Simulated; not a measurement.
# YSb2: single points about a listed cell

A set of self-consistent runs on YSb2 under random distortions, distortions that keep the symmetry, to map its energy surface near the listed cell.

Program: an electronic-structure code. Level of theory: DFT PBEsol, scalar-relativistic, plane waves, PAW. These are calculated values, not measurements.

### 1 The starting structure

It takes space group C222 (No. 21, orthorhombic). The conventional cell has a = 3.603 Å, b = 6.370 Å, c = 7.516 Å, α = 90.00°, β = 90.00°, γ = 90.00°. Y (site symmetry 222) has 4 Sb at 3.06 Å as nearest neighbours. Sb (site symmetry 2) is surrounded by 2 Y at 3.06 Å and 2 Sb at 3.17 Å.

As a file:

```
CELL_PARAMETERS angstrom
1.80125 -3.18501 0.00000
1.80125 3.18502 0.00000
0.00000 0.00000 7.51645
ATOMIC_POSITIONS crystal
Y 0.00000 0.00000 0.00000
Sb 0.50000 0.00000 0.67376
Sb 0.00000 0.50000 0.32623
```

The structure comes from the Materials Project (structure only).

### 2 A random distortion, cell strained

The change: strain xx, yy, zz, yz, xz, xy = -4.2, -1.2, -4.1, -0.5, -0.1, +0.1 %; atoms moved by 0.03 Å root mean square, at most 0.04 Å.

Contents of input.yaml:

```yaml
crystal:
  lattice:
    - [1.7239769744, -3.1472457369, 0.014607061]
    - [1.7272256896, 3.149083016, -0.0183896944]
    - [-0.0078922777, -0.0389352369, 7.2072280413]
  atoms:
    - { symbol: "Y", position: [0.0091655872, -0.0030698339, 0.0002368138] }
    - { symbol: Sb, position: [0.4941803579, 0.0035712085, 0.6732820596] }
    - { symbol: Sb, position: [-0.0033443753, 0.4994970556, 0.3264811267] }
basis:
  ecutwfc: 420
kpoints:
  mp_grid: { grid: [12, 12, 6] }
hamiltonian:
  xc: pbesol
scf:
  occupations: { method: gaussian, width: 0.1 }
output:
  forces: true
  stress: true
  eigenvalues: true
```

Started as:

```bash
dft run input.yaml --threads 1 --pin off --max-ram 1331MiB --backend cpu --events-out ev --progress --plain --runs-dir out
```

The program printed, cut to the lines that bear on the results:

```text
Warning: RAYON_NUM_THREADS=1 ignored (pool sized by the plan → 1); use --threads N
[...]
Pseudopotentials: kind: paw
Pseudopotential: Y, paw, valence charge 11, recommended cutoff 420 eV (normal), Y.paw
Pseudopotential: Sb, paw, valence charge 15, recommended cutoff 420 eV (normal), Sb.paw
Functional definition: PBEsol
[...]
Crystal: 3 atoms, lattice volume = 78.304 Å³
Basis set: ecut = 420 eV, 1503 PW (Γ), exchange–correlation on 48×50×100 points (8 copies of the dense FFT grid, shifted against one another)
Bands: 25, of which v1, the nominal top of the filled ones, is band 21 counted from 1 (20 counted from 0)
Symmetry: 1 space group operations
Space group: P1 (ITA 1), of the structure as read, at distance tolerance 4.3e-5 Å
k-points: 436 of 864 (time reversal used)
[...]
SCF iter   1: F=—  HF=-16611.986957 eV  |F-HF|=—  |Δ(HF+E_count)|=         —  Δρ=3.77e-3  dr2=2.63e-2  ethr=1.77e-3  ⟨swp⟩=6.0  Hψ=48963  notcnv=0
[...]
SCF iter   7: F=-16611.981268 eV  HF=-16611.981268 eV  |F-HF|=1.34e-8  |Δ(HF+E_count)|=   7.33e-8  Δρ=3.52e-6  dr2=2.15e-8  ethr=2.44e-10  ⟨swp⟩=6.2  Hψ=41898  notcnv=0
[...]
SCF converged after 7 iterations
Free energy (F): -16611.981268 eV
[...]
E sigma→0 (E₀):  -16611.976171 eV
Entropy (-TS):   -0.010195 eV (-3.398 meV/atom)
Fermi energy:    11.881303 eV
[...]
--- Forces (eV/Å), atoms counted from 1 ---
  atom   1  Y     -0.08702885     0.19597816     0.00935380
  atom   2  Sb     0.12041758    -0.16865797    -0.11879314
  atom   3  Sb    -0.03338766    -0.02732410     0.10944127
[...]
--- Stress (GPa, compression-positive) ---
        3.413803       0.014035      -0.513515
        0.014035       1.749624       1.038020
       -0.513515       1.038020       4.463034
  P = ⅓ Tr σ = 3.2088 GPa (32.088 kbar)
--- Band table (eV; the first three rows and the last of 436) ---
  k-point 0: bands = ["-30.3135", "-17.0963", "-17.0874", "-17.0603", "-17.0545", "-17.0290", "-17.0140", "-17.0102", "-16.9811", "-16.9671", "-16.9604", "-10.5410", "-10.1655", "-10.1125", "-0.2766", "2.4867", "6.5179", "11.3688", "13.2528", "13.4088", "13.6079", "13.8741", "14.1982", [...]
[...]
```

Wall time 2.1 min (1 thread of an x86-64 CPU, shared host); peak memory 0.88 GiB.

Sizes of the forces (eV/Å): Y1 0.21, Sb2 0.24, Sb3 0.12.

### 3 A change within the space group

Against the listed cell: strain xx, yy, zz, yz, xz, xy = -9.1, -2.5, +2.4, +0.0, +0.0, +0.0 %; atoms moved by 0.03 Å root mean square, at most 0.04 Å.

Contents of input.yaml:

```yaml
crystal:
  lattice:
    - [1.6379162873, -3.1054533253, 0.0]
    - [1.6379162873, 3.1054533253, 0.0]
    - [0.0, 0.0, 7.6939936671]
  atoms:
    - { symbol: "Y", position: [0.0, 0.0, 0.0] }
    - { symbol: Sb, position: [0.5, 0.0, 0.6786532547] }
    - { symbol: Sb, position: [0.0, 0.5, 0.3213467453] }
basis:
  ecutwfc: 420
kpoints:
  mp_grid: { grid: [14, 14, 6] }
hamiltonian:
  xc: pbesol
scf:
  occupations: { method: gaussian, width: 0.1 }
output:
  forces: true
  stress: true
  eigenvalues: true
  populations: true
```

Started as:

```bash
dft run input.yaml --threads 1 --pin off --max-ram 1331MiB --backend cpu --events-out ev --progress --plain --runs-dir out
```

The program printed, cut to the lines that bear on the results:

```text
Warning: RAYON_NUM_THREADS=1 ignored (pool sized by the plan → 1); use --threads N
[...]
[... 4 set-up lines as earlier in the session ...]
[...]
Crystal: 3 atoms, lattice volume = 78.271 Å³
Basis set: ecut = 420 eV, 1531 PW (Γ), exchange–correlation on 48×48×108 points (8 copies of the dense FFT grid, shifted against one another)
Bands: 25, of which v1, the nominal top of the filled ones, is band 21 counted from 1 (20 counted from 0)
Symmetry: 4 space group operations
Space group: C222 (ITA 21), of the structure as read, at distance tolerance 4.3e-5 Å
k-points: 228 of 1176 (time reversal used)
[...]
SCF iter   1: F=—  HF=-16611.940845 eV  |F-HF|=—  |Δ(HF+E_count)|=         —  Δρ=3.79e-3  dr2=3.11e-2  ethr=1.77e-3  ⟨swp⟩=6.0  Hψ=25344  notcnv=0
[...]
SCF iter   7: F=-16611.934704 eV  HF=-16611.934704 eV  |F-HF|=1.75e-8  |Δ(HF+E_count)|=   7.80e-8  Δρ=4.64e-6  dr2=3.05e-8  ethr=2.44e-10  ⟨swp⟩=7.0  Hψ=24293  notcnv=0
[...]
SCF converged after 7 iterations
Free energy (F): -16611.934704 eV
[...]
E sigma→0 (E₀):  -16611.927926 eV
Entropy (-TS):   -0.013555 eV (-4.518 meV/atom)
Fermi energy:    11.947881 eV
[...]
--- Forces (eV/Å), atoms counted from 1 ---
  atom   1  Y     -0.00000000     0.00000000     0.00000000
  atom   2  Sb     0.00000000     0.00000000     0.14455920
  atom   3  Sb     0.00000000    -0.00000000    -0.14455920
[...]
--- Stress (GPa, compression-positive) ---
        6.181378      -0.000000      -0.000000
       -0.000000       1.439992      -0.000000
       -0.000000      -0.000000       0.455660
  P = ⅓ Tr σ = 2.6923 GPa (26.923 kbar)
--- Band table (eV; the first three rows and the last of 228) ---
[... band rows left out ...]
[...]
--- Löwdin populations: 3 sites ---
  site symbol       q [e]
     0      Y     10.9628
     1     Sb     14.9469
     2     Sb     14.9469
  spilling = 0.003497 (of n_electrons = 41.000000)
```

Run time: 79 s. Hardware: 1 thread of an x86-64 CPU, shared host; peak memory 0.61 GiB.

Per atom:

```
atom  Löwdin electrons
  Y1             10.96
 Sb2             14.95
 Sb3             14.95
```

### 4 Results

| step | case | energy (meV/atom) | pressure (GPa) | largest force (eV/Å) | gap on the mesh (eV) |
| --- | --- | --- | --- | --- | --- |
| 2 | a random distortion, cell strained | +0.0 | 3.2 | 0.24 | 0.00 |
| 3 | a change within the space group | +16.1* | 2.7 | 0.14 | 0.00 |

Energies are counted from step 2, with the smearing taken to zero; a star marks another k mesh, which can shift energies by itself, so starred rows don't rank against the others. A gap of 0.00 means none on the mesh at this level.

In words: Among the distorted cells of the listed formula and level the largest force, 0.24 eV/Å, acts on Sb2 in step 2. The distorted cells of the listed formula and level show no gap on the mesh. The runs treat Sb without spin-orbit coupling.
